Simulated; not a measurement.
**GaBGeH+ (singlet): trial inputs and their diagnosis**

2 inputs are run for GaBGeH+ (singlet) as typed; the log has to tell whether the result can be used and what must change.

Program: an electronic-structure code, Gaussian basis. Level of theory: the settings change from run to run. These are calculated values, not measurements.

### Step 1. The system

The geometry is a PBE0/def2-TZVP stationary point (not a proven minimum) of the parent state, kept for this charge and spin. No spin-orbit coupling is included. The filled d shell of Ge, Ga counts as core when cores are frozen.

4 atoms, charge 1, spin multiplicity 1.

Atoms are counted from 1 here; the program's logs count them from 0.

Bond lengths: B1–Ge2 1.894 Å, B1–Ga3 1.989 Å, Ge2–Ga3 2.532 Å, Ga3–H4 1.555 Å. Angles: Ge2–B1–Ga3 81.4°, B1–Ge2–Ga3 51.0°, B1–Ga3–Ge2 47.7°, B1–Ga3–H4 159.5°, Ge2–Ga3–H4 152.8°.

### Step 2. Attempt 1

File in.yaml:

```yaml
crystal:
  periodic: [false, false, false]
  atoms:
    - {symbol: B, position_ang: [0.000000, -1.370482, 0.096984]}
    - {symbol: Ge, position_ang: [0.000000, 0.130907, 1.251342]}
    - {symbol: Ga, position_ang: [0.000000, 0.065420, -1.279968]}
    - {symbol: H, position_ang: [0.000000, 0.739999, -2.681488]}
basis:
  gaussian: {orbitals: cc-pVDZ, point_charges: [{charge: -0.50, position_ang: [3.113, -0.651, -0.905]}]}
total_charge: 1
hamiltonian: {xc: pbe}
correlation: {active_space: {window: {electrons: 2, orbitals: 2}}}
scf: {lower_state_search: full}
```

Run with:

```sh
$ dft run in.yaml --threads 1 --pin off --events-out ev --progress --plain --max-ram 2393MiB
```

What it wrote:

```text
Error: invalid value for `correlation.active_space`: it starts from restricted Hartree–Fock orbitals; set hamiltonian.xc: hf without magnetization.spin_polarized
```

Run time: 0.03 s. Hardware: 1 thread of AMD EPYC, shared host.

What is wrong: The run was refused. An active space is asked on a functional's orbitals. Fix: start from Hartree-Fock.

### Step 3. Attempt 2

File in.yaml:

```yaml
crystal:
  periodic: [false, false, false]
  atoms:
    - {symbol: B, position_ang: [0.000000, -1.370482, 0.096984]}
    - {symbol: Ge, position_ang: [0.000000, 0.130907, 1.251342]}
    - {symbol: Ga, position_ang: [0.000000, 0.065420, -1.279968]}
    - {symbol: H, position_ang: [0.000000, 0.739999, -2.681488]}
basis:
  gaussian: {orbitals: def2-SVP}
total_charge: 1
correlation: {active_space: {window: {electrons: 2, orbitals: 2}, states: [{multiplicity: 1, irrep: 12, weights: [1]}]}}
```

Same command.

What it wrote:

```text
Functional definition: HF
  name "HF"
  cite "Fock, Z. Phys. 61, 126 (1930) doi:10.1007/BF01340294"
  parent pbe
  exchange = exact_x
  correlation = 0
the irreps are read with x along [0.000, 1.000, 0.000], y along [0.000, 0.000, 1.000] and z along [1.000, 0.000, 0.000] of the geometry given
1376 factors; integrals over basis functions are off by at most 1.7e-7 eV
mean field evaluation 1: about -109468.1628 eV, gradient 1.7e1 eV
mean field evaluation 2: about -109468.1983 eV, gradient 1.7e1 eV
mean field evaluation 4: about -109469.4160 eV, gradient 3.4e0 eV
mean field evaluation 8: about -109469.5275 eV, gradient 5.2e-1 eV
mean field evaluation 16: about -109469.5434 eV, gradient 1.4e-6 eV
mean field evaluation 32: about -109469.5445 eV, gradient 1.1e-6 eV
mean field evaluation 64: about -109469.5444 eV, gradient 3.7e-2 eV
mean field evaluation 96: about -109469.0844 eV, gradient 7.8e-2 eV
mean field evaluation 128: about -109469.0545 eV, gradient 2.5e-1 eV
mean field -109469.54453816 eV, -4022.9315606552 hartree, gradient 1.1e-6 eV, S^2 0.000000; 9 other end points of the search recorded, 0 dependent functions left out
reference -109469.54343535 eV, -4022.9315201277 hartree; 34, 34 occupied and 49, 49 virtual orbitals, 1376 factors
Error: the irrep 12 is not accepted for these orbitals, which take A', A'', or 1 to 2
```

Wall time 21 s (1 thread of AMD EPYC, shared host); peak memory 0.26 GiB.

What is wrong: The run stopped with an error. The symmetry label isn't in the molecule's group. Fix: name an irrep that the log lists.

### Step 4. Summary

```tsv
attempt	level	ended	cause	time
1	CASSCF(2,2)/cc-pVDZ	refused	an active space is asked on a functional's orbitals	0.03 s
2	CASSCF(2,2)/def2-SVP	stopped by an error	the symmetry label isn't in the molecule's group	21 s
```

1 refused, 1 stopped by an error.
